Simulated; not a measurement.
**BGaH₅N: single points with varied inputs**

Aim: run BGaH₅N under a spread of inputs, and see what each costs and gives.

Program: an electronic-structure code, Gaussian basis. Level of theory: the settings change from run to run. These are calculated values, not measurements.

## Step 1: The molecule

An earlier PBE0-D4 in a triple-zeta def2 set relaxation fixed the geometry.

SMILES `B[NH][GaH2]`, 8 atoms, charge 0, spin multiplicity 1.

Atoms are counted from 1 here; the program's logs count them from 0.

Bond lengths: B1–N2 1.400 Å, B1–H4 1.201 Å, B1–H5 1.201 Å, N2–Ga3 1.854 Å, N2–H6 1.011 Å, Ga3–H7 1.557 Å, Ga3–H8 1.563 Å. Angles: N2–B1–H4 120.4°, N2–B1–H5 118.9°, H4–B1–H5 120.7°, B1–N2–Ga3 125.2°, B1–N2–H6 117.0°, Ga3–N2–H6 117.8°, N2–Ga3–H7 116.3°, N2–Ga3–H8 116.3°, H7–Ga3–H8 127.4°.

As a file:

```mol
BGaH5N
  3D, bonds by distance, orders not assigned

  8  7  0  0  0  0  0  0  0  0999 V2000
   -0.7276    0.9430   -0.7674 B   0  0
   -0.4641    0.1597    0.3620 N   0  0
    0.9668   -1.0055    0.5433 Ga  0  0
   -1.6825    1.6704   -0.7937 H   0  0
    0.0168    0.8743   -1.7071 H   0  0
   -1.1083    0.2391    1.1365 H   0  0
    1.9366   -1.0993   -0.6705 H   0  0
    1.0622   -1.7817    1.8969 H   0  0
  1  2  8  0
  2  3  8  0
  1  4  8  0
  1  5  8  0
  2  6  8  0
  3  7  8  0
  3  8  8  0
M  END
```

## Step 2: BHLYP/def2-mTZVPP

Options: density fitting with cc-pVTZ-jkfit, D4 dispersion, the search for lower states set to off.

Input file in.yaml:

```yaml
crystal:
  periodic: [false, false, false]
  atoms:
    - {symbol: B, position_ang: [-0.727586, 0.942984, -0.767421]}
    - {symbol: N, position_ang: [-0.464140, 0.159657, 0.362012]}
    - {symbol: Ga, position_ang: [0.966816, -1.005474, 0.543301]}
    - {symbol: H, position_ang: [-1.682462, 1.670425, -0.793699]}
    - {symbol: H, position_ang: [0.016813, 0.874285, -1.707052]}
    - {symbol: H, position_ang: [-1.108323, 0.239061, 1.136520]}
    - {symbol: H, position_ang: [1.936623, -1.099283, -0.670539]}
    - {symbol: H, position_ang: [1.062249, -1.781655, 1.896899]}
basis:
  gaussian: {orbitals: def2-mTZVPP, fitting: {mean_field: cc-pVTZ-jkfit}}
hamiltonian: {xc: {name: BHLYP}, dispersion: d4}
scf: {lower_state_search: off}
output: {forces: true}
```

Launch:

```bash
$ dft run in.yaml --threads 2 --pin off --events-out ev --progress --plain --max-ram 4352MiB
```

What it wrote:

```text
Functional definition: BHLYP
  name "BHLYP"
  cite "Becke, J. Chem. Phys. 98, 1372 (1993) doi:10.1063/1.464304"
  cite "Becke, Phys. Rev. A 38, 3098 (1988) doi:10.1103/PhysRevA.38.3098"
  cite "Lee, Yang & Parr, Phys. Rev. B 37, 785 (1988) doi:10.1103/PhysRevB.37.785"
  parameter a = 0.5
  exchange = (1 - a)*b88_x + a*exact_x
  correlation = lyp_c
these checks for a lower state are left out or cut short: stability, starts, cluster_reference, orbital_swaps, neighbouring_geometries, increment
515 factors; integrals over basis functions are off by at most 2.3e-1 eV
mean field evaluation 1: about -54620.1852 eV, gradient 5.3e1 eV
mean field evaluation 2: about -54616.0124 eV, gradient 6.6e1 eV
mean field evaluation 4: about -54625.4192 eV, gradient 1.5e0 eV
mean field evaluation 8: about -54625.4263 eV, gradient 1.8e-2 eV
mean field -54625.42631718 eV, -2007.4473907125 hartree, gradient 5.5e-6 eV, S^2 0.000000; 0 other end points of the search recorded, 0 dependent functions left out
the calculation of the forces begins
reference -54625.42649939 eV, -2007.4473974087 hartree; 24, 24 occupied and 80, 80 virtual orbitals, 515 factors
Total energy: -54625.59570089 eV, -2007.4536154492 hartree
Atom 0 at    -0.727586     0.942984    -0.767421 Å, force    -0.019925     0.019084    -0.007969 eV/Å
Atom 1 at    -0.464140     0.159657     0.362012 Å, force    -0.198243     0.093672     0.104342 eV/Å
Atom 2 at     0.966816    -1.005474     0.543301 Å, force     0.029581    -0.025629     0.006688 eV/Å
Atom 3 at    -1.682462     1.670425    -0.793699 Å, force     0.219158    -0.158665    -0.009577 eV/Å
Atom 4 at     0.016813     0.874285    -1.707052 Å, force    -0.188171     0.031751     0.209915 eV/Å
Atom 5 at    -1.108323     0.239061     1.136520 Å, force     0.215305    -0.005449    -0.299779 eV/Å
Atom 6 at     1.936623    -1.099283    -0.670539 Å, force    -0.060886    -0.006068     0.098973 eV/Å
Atom 7 at     1.062249    -1.781655     1.896899 Å, force     0.003181     0.051304    -0.102593 eV/Å
Dipole moment:     0.053082    -0.185444     0.280528 e Å
Checks for a lower state left out: stability, starts, cluster_reference, orbital_swaps, neighbouring_geometries, increment
```

Run time: 0.9 s. Hardware: 2 threads of Arm Neoverse V1, shared host.

Largest force 0.369 eV/Å, dipole 1.64 D.

## Step 3: wB97/cc-pVTZ-DK

Set apart from the defaults: atoms shaken by 0.08 Å, high accuracy, the search for lower states set to light.

Input file in.yaml:

```yaml
crystal:
  periodic: [false, false, false]
  atoms:
    - {symbol: B, position_ang: [-0.637143, 0.986633, -0.699507]}
    - {symbol: N, position_ang: [-0.457085, 0.087888, 0.234102]}
    - {symbol: Ga, position_ang: [0.905047, -1.168653, 0.597276]}
    - {symbol: H, position_ang: [-1.700285, 1.619347, -0.745779]}
    - {symbol: H, position_ang: [0.053903, 0.933434, -1.699200]}
    - {symbol: H, position_ang: [-1.162511, 0.225842, 1.204651]}
    - {symbol: H, position_ang: [2.014122, -1.097095, -0.626007]}
    - {symbol: H, position_ang: [1.156725, -1.742792, 1.896860]}
basis:
  gaussian: {orbitals: cc-pVTZ-DK}
hamiltonian: {xc: {name: wB97}}
accuracy: high
scf: {lower_state_search: light}
output: {forces: true}
```

Same command.

What it wrote:

```text
Functional definition: wB97
  name "wB97"
  cite "Chai & Head-Gordon, J. Chem. Phys. 128, 084106 (2008) doi:10.1063/1.2834918"
  cite "Becke, J. Chem. Phys. 107, 8554 (1997) doi:10.1063/1.475007"
  parameter omega = 0.4/bohr
  parameter cx1 = 1.13116
  parameter cx2 = -2.74915
  parameter cx3 = 12.0900
  parameter cx4 = -5.71642
  parameter css1 = -2.55352
  parameter css2 = 11.8926
  parameter css3 = -26.9452
  parameter css4 = 17.0927
  parameter cos1 = 3.99051
  parameter cos2 = -17.0066
  parameter cos3 = 1.07292
  parameter cos4 = 8.88211
  # The coefficients of nought are those of the uniform gas.
  exchange = spin_sum(e_x_unif_sr(omega)*poly(b97_u_x, 1, cx1, cx2, cx3, cx4)) + exact_x_lr(omega)
  correlation = spin_sum(e_c_pw_same_spin*poly(b97_u_same, 1, css1, css2, css3, css4))
      + integral(e_c_pw_opposite_spin*poly(b97_u_opposite, 1, cos1, cos2, cos3, cos4))
3017 factors; integrals over basis functions are off by at most 4.6e-9 eV
662 factors; integrals over basis functions are off by at most 2.2e-9 eV
mean field evaluation 1: about -55144.4715 eV, gradient 5.1e1 eV
mean field evaluation 2: about -55143.7899 eV, gradient 5.4e1 eV
mean field evaluation 4: about -55149.4839 eV, gradient 1.6e0 eV
mean field evaluation 8: about -55149.4876 eV, gradient 1.2e-1 eV
mean field evaluation 16: about -55149.4876 eV, gradient 3.0e-5 eV
mean field -55149.48763551 eV, -2026.7062889396 hartree, gradient 3.5e-8 eV, S^2 0.000000; 0 other end points of the search recorded, 0 dependent functions left out
the calculation of the forces begins
reference -55149.48763438 eV, -2026.7062888981 hartree; 24, 24 occupied and 149, 149 virtual orbitals, 3017 factors
Total energy: -55149.48763438 eV, -2026.7062888981 hartree
Relativity: scalar
Atom 0 at    -0.637143     0.986633    -0.699507 Å, force    -1.816310     2.513280    -4.470645 eV/Å
Atom 1 at    -0.457085     0.087888     0.234102 Å, force    -1.493707    -3.120039     8.499673 eV/Å
Atom 2 at     0.905047    -1.168653     0.597276 Å, force     0.831837     2.055147    -2.991141 eV/Å
Atom 3 at    -1.700285     1.619347    -0.745779 Å, force     0.878289     0.168476     0.222301 eV/Å
Atom 4 at     0.053903     0.933434    -1.699200 Å, force     0.087671     0.281034     0.305818 eV/Å
Atom 5 at    -1.162511     0.225842     1.204651 Å, force     2.601626    -0.664520    -4.015832 eV/Å
Atom 6 at     2.014122    -1.097095    -0.626007 Å, force    -0.988562    -0.353195     0.907781 eV/Å
Atom 7 at     1.156725    -1.742792     1.896860 Å, force    -0.100844    -0.880183     1.542047 eV/Å
Dipole moment:     0.015213    -0.363295     0.496768 e Å
```

It took 36 s on 2 threads of Arm Neoverse V1, shared host; peak memory 0.99 GiB.

Largest force 9.177 eV/Å, dipole 2.96 D.

## Step 4: PBE0/def2-SVPD

This run has density fitting with def2-universal-jkfit, the search for lower states set to full.

Input file in.yaml:

```yaml
crystal:
  periodic: [false, false, false]
  atoms:
    - {symbol: B, position_ang: [-0.727586, 0.942984, -0.767421]}
    - {symbol: N, position_ang: [-0.464140, 0.159657, 0.362012]}
    - {symbol: Ga, position_ang: [0.966816, -1.005474, 0.543301]}
    - {symbol: H, position_ang: [-1.682462, 1.670425, -0.793699]}
    - {symbol: H, position_ang: [0.016813, 0.874285, -1.707052]}
    - {symbol: H, position_ang: [-1.108323, 0.239061, 1.136520]}
    - {symbol: H, position_ang: [1.936623, -1.099283, -0.670539]}
    - {symbol: H, position_ang: [1.062249, -1.781655, 1.896899]}
basis:
  gaussian: {orbitals: def2-SVPD, fitting: {mean_field: def2-universal-jkfit}}
hamiltonian: {xc: {name: PBE0}}
scf: {lower_state_search: full}
output: {forces: true}
```

Same command.

What it wrote:

```text
Functional definition: PBE0
  name "PBE0"
  cite "Adamo & Barone, J. Chem. Phys. 110, 6158 (1999) doi:10.1063/1.478522"
  cite "Perdew, Burke & Ernzerhof, Phys. Rev. Lett. 77, 3865 (1996) doi:10.1103/PhysRevLett.77.3865"
  parent pbe
  parameter a = 0.25
  parameter kappa = 0.804
  parameter beta = 0.06672455060314922
  exchange = (1 - a)*pbe_x(kappa = kappa, mu = beta*pi^2/3) + a*exact_x
  correlation = pbe_c(beta = beta)
508 factors; integrals over basis functions are off by at most 3.7e-1 eV
mean field evaluation 1: about -54602.9213 eV, gradient 5.3e1 eV
mean field evaluation 2: about -54602.9244 eV, gradient 5.3e1 eV
mean field evaluation 4: about -54608.4375 eV, gradient 8.0e0 eV
mean field evaluation 8: about -54608.6146 eV, gradient 3.8e-2 eV
mean field -54608.61465930 eV, -2006.8295736809 hartree, gradient 3.9e-5 eV, S^2 0.000000; 0 other end points of the search recorded, 0 dependent functions left out
the calculation of the forces begins
reference -54608.61469539 eV, -2006.8295750071 hartree; 24, 24 occupied and 94, 94 virtual orbitals, 508 factors
Total energy: -54608.61469539 eV, -2006.8295750071 hartree
Atom 0 at    -0.727586     0.942984    -0.767421 Å, force    -0.003402    -0.017766     0.039366 eV/Å
Atom 1 at    -0.464140     0.159657     0.362012 Å, force     0.104647    -0.081647     0.005812 eV/Å
Atom 2 at     0.966816    -1.005474     0.543301 Å, force     0.070483    -0.059758     0.013569 eV/Å
Atom 3 at    -1.682462     1.670425    -0.793699 Å, force    -0.175112     0.134891    -0.007341 eV/Å
Atom 4 at     0.016813     0.874285    -1.707052 Å, force     0.137799    -0.006915    -0.185014 eV/Å
Atom 5 at    -1.108323     0.239061     1.136520 Å, force    -0.133840     0.027945     0.138762 eV/Å
Atom 6 at     1.936623    -1.099283    -0.670539 Å, force     0.000815     0.001966    -0.005152 eV/Å
Atom 7 at     1.062249    -1.781655     1.896899 Å, force    -0.001391     0.001284    -0.000002 eV/Å
Dipole moment:     0.040939    -0.180740     0.289002 e Å
```

Wall time 1.6 s (2 threads of Arm Neoverse V1, shared host).

Largest force 0.231 eV/Å, dipole 1.65 D.

## Step 5: revPBE/cc-pVTZ-DK

Options: D3(BJ) with three-body dispersion.

in.yaml: that of step 4 with these lines changed.

```diff
@@ -12,5 +12,4 @@
 basis:
-  gaussian: {orbitals: def2-SVPD, fitting: {mean_field: def2-universal-jkfit}}
-hamiltonian: {xc: {name: PBE0}}
-scf: {lower_state_search: full}
+  gaussian: {orbitals: cc-pVTZ-DK}
+hamiltonian: {xc: {name: revPBE}, dispersion: d3bjatm}
 output: {forces: true}
```

Launched as before.

What it wrote:

```text
Functional definition: revPBE
  name "revPBE"
  cite "Zhang & Yang, Phys. Rev. Lett. 80, 890 (1998) doi:10.1103/PhysRevLett.80.890"
  cite "Perdew, Burke & Ernzerhof, Phys. Rev. Lett. 77, 3865 (1996) doi:10.1103/PhysRevLett.77.3865"
  parameter kappa = 1.245
  parameter beta = 0.06672455060314922
  exchange = pbe_x(kappa = kappa, mu = beta*pi^2/3)
  correlation = pbe_c(beta = beta)
1061 factors; their error is unknown
mean field evaluation 1: about -55131.7918 eV, gradient 7.4e1 eV
mean field evaluation 2: about -55072.3107 eV, gradient 1.5e2 eV
mean field evaluation 4: about -55142.0968 eV, gradient 1.2e1 eV
mean field evaluation 8: about -55142.3350 eV, gradient 4.8e-2 eV
mean field evaluation 16: about -55142.3194 eV, gradient 6.1e-5 eV
mean field -55142.31941314 eV, -2026.4428616263 hartree, gradient 1.0e-5 eV, S^2 0.000000; 0 other end points of the search recorded, 0 dependent functions left out
the calculation of the forces begins
reference -55142.31946954 eV, -2026.4428636990 hartree; 24, 24 occupied and 149, 149 virtual orbitals, 1061 factors
Total energy: -55142.61371200 eV, -2026.4536769099 hartree
Relativity: scalar
Atom 0 at    -0.727586     0.942984    -0.767421 Å, force    -0.060207     0.236416    -0.368614 eV/Å
Atom 1 at    -0.464140     0.159657     0.362012 Å, force     0.040728    -0.082982     0.101357 eV/Å
Atom 2 at     0.966816    -1.005474     0.543301 Å, force     0.296912    -0.245133     0.044177 eV/Å
Atom 3 at    -1.682462     1.670425    -0.793699 Å, force    -0.119430     0.085002     0.008543 eV/Å
Atom 4 at     0.016813     0.874285    -1.707052 Å, force     0.084519    -0.009383    -0.103527 eV/Å
Atom 5 at    -1.108323     0.239061     1.136520 Å, force    -0.213287     0.001244     0.304362 eV/Å
Atom 6 at     1.936623    -1.099283    -0.670539 Å, force    -0.018419     0.015325    -0.003169 eV/Å
Atom 7 at     1.062249    -1.781655     1.896899 Å, force    -0.010816    -0.000488     0.016871 eV/Å
Dipole moment:     0.030636    -0.178525     0.299605 e Å
```

Run time: 2.6 s. Hardware: 2 threads of Arm Neoverse V1, shared host.

Largest force 0.442 eV/Å, dipole 1.68 D.

## Step 6: r2SCAN0/aug-cc-pVTZ

This run has atoms shaken by 0.03 Å, the search for lower states set to full.

Input file in.yaml:

```yaml
crystal:
  periodic: [false, false, false]
  atoms:
    - {symbol: B, position_ang: [-0.748538, 0.951542, -0.718894]}
    - {symbol: N, position_ang: [-0.484916, 0.213085, 0.433218]}
    - {symbol: Ga, position_ang: [0.963337, -1.004492, 0.525598]}
    - {symbol: H, position_ang: [-1.677342, 1.667355, -0.792900]}
    - {symbol: H, position_ang: [0.053638, 0.901974, -1.691611]}
    - {symbol: H, position_ang: [-1.133552, 0.281565, 1.133914]}
    - {symbol: H, position_ang: [1.983425, -1.096279, -0.645663]}
    - {symbol: H, position_ang: [1.063383, -1.816062, 1.902368]}
basis:
  gaussian: {orbitals: aug-cc-pVTZ}
hamiltonian: {xc: {name: r2SCAN0}}
scf: {lower_state_search: full}
```

Same command.

What it wrote:

```text
Functional definition: r2SCAN0
  name "r2SCAN0"
  cite "Bursch, Neugebauer, Ehlert & Grimme, J. Chem. Phys. 156, 134105 (2022) doi:10.1063/5.0086040"
  cite "Furness, Kaplan, Ning, Perdew & Sun, J. Phys. Chem. Lett. 11, 8208 (2020) doi:10.1021/acs.jpclett.0c02405"
  cite "Furness, Kaplan, Ning, Perdew & Sun, J. Phys. Chem. Lett. 11, 9248 (2020) doi:10.1021/acs.jpclett.0c03077"
  parent r2scan
  parameter a = 0.25
  parameter k0 = 0.174
  parameter k1 = 0.065
  parameter a1 = 4.9479
  exchange = (1 - a)*r2scan_x(k0 = k0, k1 = k1, a1 = a1) + a*exact_x
  correlation = r2scan_c
1239 factors; their error is unknown
mean field evaluation 1: about -54617.6615 eV, gradient 6.3e1 eV
mean field evaluation 2: about -54599.3400 eV, gradient 1.0e2 eV
mean field evaluation 4: about -54625.4174 eV, gradient 2.6e0 eV
mean field evaluation 8: about -54625.4330 eV, gradient 5.9e-2 eV
mean field evaluation 16: about -54617.8783 eV, gradient 6.3e1 eV
mean field -54625.65714303 eV, -2007.4558734062 hartree, gradient 6.5e-5 eV, S^2 0.000000; 0 other end points of the search recorded, 0 dependent functions left out
reference -54625.65715778 eV, -2007.4558739482 hartree; 24, 24 occupied and 242, 242 virtual orbitals, 1239 factors
Total energy: -54625.65715778 eV, -2007.4558739482 hartree
```

Wall time 11 s (2 threads of Arm Neoverse V1, shared host); peak memory 0.53 GiB.

## Step 7: wB97M-V/6-31G

This run has atoms shaken by 0.15 Å, density fitting with cc-pVTZ-jkfit, relativity set to scalar.

Input file in.yaml:

```yaml
crystal:
  periodic: [false, false, false]
  atoms:
    - {symbol: B, position_ang: [-0.930919, 0.965663, -0.651534]}
    - {symbol: N, position_ang: [-0.513323, 0.177307, 0.329202]}
    - {symbol: Ga, position_ang: [1.031453, -1.232350, 0.565960]}
    - {symbol: H, position_ang: [-1.751572, 1.867353, -0.955023]}
    - {symbol: H, position_ang: [-0.180927, 0.958504, -1.581603]}
    - {symbol: H, position_ang: [-1.348598, 0.124006, 1.084719]}
    - {symbol: H, position_ang: [2.042874, -0.892739, -0.746071]}
    - {symbol: H, position_ang: [0.942101, -1.869244, 2.170820]}
basis:
  gaussian: {orbitals: 6-31G, fitting: {mean_field: cc-pVTZ-jkfit}}
hamiltonian: {xc: {name: wB97M-V}, pseudopotentials: {relativity: scalar}}
output: {forces: true}
```

Same command.

What it wrote:

```text
Functional definition: wB97M-V
  name "wB97M-V"
  cite "Mardirossian & Head-Gordon, J. Chem. Phys. 144, 214110 (2016) doi:10.1063/1.4952647"
  cite "Becke, J. Chem. Phys. 107, 8554 (1997) doi:10.1063/1.475007"
  cite "Vydrov & Van Voorhis, J. Chem. Phys. 133, 244103 (2010) doi:10.1063/1.3521275"
  # Of w^i u^j: cxij and so on, Table III.
  parameter omega = 0.3/bohr
  parameter cx = 0.15
  parameter cx01 = 1.007
  parameter cx10 = 0.259
  parameter css00 = 0.443
  parameter css04 = -1.437
  parameter css10 = -4.535
  parameter css20 = -3.390
  parameter css43 = 4.278
  parameter cos00 = 1.000
  parameter cos10 = 1.358
  parameter cos20 = 2.924
  parameter cos21 = -8.812
  parameter cos60 = -1.390
  parameter cos61 = 9.142
  parameter b = 6.0
  parameter c = 0.01
  gx(w, u) = 1 - cx + cx01*u + cx10*w
  gss(w, u) = css00 + css04*u^4 + css10*w + css20*w^2 + css43*w^4*u^3
  gos(w, u) = cos00 + cos10*w + (cos20 + cos21*u)*w^2 + (cos60 + cos61*u)*w^6
  exchange = spin_sum(e_x_unif_sr(omega)*gx(b97_w, b97_u_x)) + cx*exact_x_sr(omega) + exact_x_lr(omega)
  correlation = spin_sum(e_c_pw_mod_same_spin*gss(b97_w, b97_u_same))
      + integral(e_c_pw_mod_opposite_spin*gos(b97_w_opposite, b97_u_opposite)) + vv10(b, c)
515 factors; integrals over basis functions are off by at most 2.5e-2 eV
515 factors; integrals over basis functions are off by at most 6.1e-6 eV
mean field evaluation 1: about -55021.4421 eV, gradient 4.4e1 eV
mean field evaluation 2: about -55019.5347 eV, gradient 5.4e1 eV
mean field evaluation 4: about -55025.9400 eV, gradient 1.1e0 eV
mean field evaluation 8: about -55025.9437 eV, gradient 2.7e-2 eV
mean field -55025.94367944 eV, -2022.1661322951 hartree, gradient 8.6e-5 eV, S^2 0.000000; 0 other end points of the search recorded, 0 dependent functions left out
the calculation of the forces begins
reference -55025.94373525 eV, -2022.1661343463 hartree; 24, 24 occupied and 33, 33 virtual orbitals, 515 factors
Total energy: -55025.94373525 eV, -2022.1661343463 hartree
Relativity: scalar
Atom 0 at    -0.930919     0.965663    -0.651534 Å, force     0.593398     3.271270    -4.983442 eV/Å
Atom 1 at    -0.513323     0.177307     0.329202 Å, force    -1.554377    -4.203033     5.937717 eV/Å
Atom 2 at     1.031453    -1.232350     0.565960 Å, force    -1.444544     2.646872     0.024893 eV/Å
Atom 3 at    -1.751572     1.867353    -0.955023 Å, force    -0.096198    -1.181306     1.429469 eV/Å
Atom 4 at    -0.180927     0.958504    -1.581603 Å, force     0.383207    -0.069329    -0.588753 eV/Å
Atom 5 at    -1.348598     0.124006     1.084719 Å, force     2.778720    -0.151576    -1.243124 eV/Å
Atom 6 at     2.042874    -0.892739    -0.746071 Å, force    -0.864865    -0.757907     1.381632 eV/Å
Atom 7 at     0.942101    -1.869244     2.170820 Å, force     0.204658     0.445009    -1.958394 eV/Å
Dipole moment:     0.253225    -0.660947     0.400984 e Å
```

Run time: 4.1 s. Hardware: 2 threads of Arm Neoverse V1, shared host.

Largest force 7.439 eV/Å, dipole 3.91 D.

## Step 8: CAM-B3LYP/def2-SVP

This run has multiplicity 3, a grid of angular degree 11, D4 dispersion.

Input file in.yaml:

```yaml
crystal:
  periodic: [false, false, false]
  atoms:
    - {symbol: B, position_ang: [-0.727586, 0.942984, -0.767421]}
    - {symbol: N, position_ang: [-0.464140, 0.159657, 0.362012]}
    - {symbol: Ga, position_ang: [0.966816, -1.005474, 0.543301]}
    - {symbol: H, position_ang: [-1.682462, 1.670425, -0.793699]}
    - {symbol: H, position_ang: [0.016813, 0.874285, -1.707052]}
    - {symbol: H, position_ang: [-1.108323, 0.239061, 1.136520]}
    - {symbol: H, position_ang: [1.936623, -1.099283, -0.670539]}
    - {symbol: H, position_ang: [1.062249, -1.781655, 1.896899]}
basis:
  gaussian: {orbitals: def2-SVP, final_grid: {core_spheres: 5, valence_spheres: 4, degree: 11}}
magnetization: {spin_polarized: true, initial_magnetization: 2}
hamiltonian: {xc: {name: CAM-B3LYP}, dispersion: d4}
```

Launched as before.

What it wrote:

```text
Functional definition: CAM-B3LYP
  name "CAM-B3LYP"
  cite "Yanai, Tew & Handy, Chem. Phys. Lett. 393, 51 (2004) doi:10.1016/j.cplett.2004.06.011"
  cite "Iikura, Tsuneda, Yanai & Hirao, J. Chem. Phys. 115, 3540 (2001) doi:10.1063/1.1383587"
  cite "Becke, Phys. Rev. A 38, 3098 (1988) doi:10.1103/PhysRevA.38.3098"
  cite "Lee, Yang & Parr, Phys. Rev. B 37, 785 (1988) doi:10.1103/PhysRevB.37.785"
  cite "Vosko, Wilk & Nusair, Can. J. Phys. 58, 1200 (1980) doi:10.1139/p80-159"
  parameter alpha = 0.19
  parameter beta = 0.46
  parameter omega = 0.33/bohr
  parameter ac = 0.81
  # Exact exchange under (alpha + beta erf(omega r))/r, Becke's under what is left of 1/r.
  exchange = (1 - alpha - beta)*b88_x + beta*b88_x_sr(omega) + alpha*exact_x + beta*exact_x_lr(omega)
  correlation = (1 - ac)*vwn5_c + ac*lyp_c
868 factors; integrals over basis functions are off by at most 9.3e-4 eV
261 factors; integrals over basis functions are off by at most 1.3e-5 eV
mean field evaluation 1: about -54600.6901 eV, gradient 4.6e1 eV
mean field evaluation 2: about -54528.0003 eV, gradient 1.1e2 eV
mean field evaluation 4: about -54613.4044 eV, gradient 9.5e0 eV
mean field evaluation 8: about -54614.3523 eV, gradient 7.3e-1 eV
mean field evaluation 16: about -54614.4709 eV, gradient 1.2e-1 eV
mean field evaluation 32: about -54614.4744 eV, gradient 6.7e-4 eV
mean field evaluation 64: about -54614.3854 eV, gradient 2.9e0 eV
mean field -54614.47435797 eV, -2007.0449136351 hartree, gradient 4.1e-6 eV, S^2 2.012142; 4 other end points of the search recorded, 0 dependent functions left out
reference -54614.47447292 eV, -2007.0449178594 hartree; 25, 23 occupied and 60, 62 virtual orbitals, 868 factors
Total energy: -54614.58573610 eV, -2007.0490067058 hartree
```

Run time: 4.9 s. Hardware: 2 threads of Arm Neoverse V1, shared host.

⟨S²⟩ 2.012.

(Part 1 of 2 ends here.)
